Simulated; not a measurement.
# AlBiO3: the cost of one run

Method: DFT LDA, scalar-relativistic, plane waves, PAW.

2 further runs of the same task are left out: 2 set aside as unsound or not needed.

## 1. Starting point

It takes space group Pm-3m (No. 221, cubic). Conventional cell: a = 3.787 Å, b = 3.787 Å, c = 3.787 Å, α = 90.00°, β = 90.00°, γ = 90.00°. Al (site symmetry m-3m) has 6 O at 1.89 Å as nearest neighbours. Bi (site symmetry m-3m) is surrounded by 12 O at 2.68 Å. O (site symmetry 4/mmm) is surrounded by 2 Al at 1.89 Å and 4 Bi at 2.68 Å.

Structure file:

```cif
data_structure
_symmetry_space_group_name_H-M 'Pm-3m'
_symmetry_Int_Tables_number 221
_cell_length_a 3.7872
_cell_length_b 3.7872
_cell_length_c 3.7872
_cell_angle_alpha 90.000
_cell_angle_beta 90.000
_cell_angle_gamma 90.000
_cell_volume 54.32
loop_
_atom_site_label
_atom_site_type_symbol
_atom_site_symmetry_multiplicity
_atom_site_Wyckoff_symbol
_atom_site_fract_x
_atom_site_fract_y
_atom_site_fract_z
_atom_site_occupancy
Al1 Al 1 b 0.50000 0.50000 0.50000 1
Bi1 Bi 1 a 0.00000 0.00000 0.00000 1
O1 O 3 c 0.50000 0.00000 0.50000 1
```

Source of the structure: the Materials Project (structure only).

## 2. Probe: one point at the start

input.yaml

```yaml
crystal:
  lattice:
    - [3.787194, 0.0, 0.0]
    - [0.0, 3.787194, 0.0]
    - [0.0, 0.0, 3.787194]
  atoms:
    - { symbol: Al, position: [0.5, 0.5, 0.5] }
    - { symbol: Bi, position: [0.0, 0.0, 0.0] }
    - { symbol: O, position: [0.5, 0.0, 0.5] }
    - { symbol: O, position: [0.5, 0.5, 0.0] }
    - { symbol: O, position: [0.0, 0.5, 0.5] }
basis:
  ecutwfc: 420
kpoints:
  mp_grid: { grid: [6, 6, 6] }
hamiltonian:
  xc: lda
scf:
  occupations: { method: gaussian, width: 0.1 }
output:
  forces: true
  stress: true
  eigenvalues: true
```

Run with:

```sh
dft run input.yaml --threads 1 --pin off --max-ram 1228MiB --backend cpu --events-out ev --progress --plain --runs-dir out
```

What time and memory should one allow on 1 thread of an x86-64 CPU, shared host?

About 2.6 s, with a peak of 0.4 GiB.
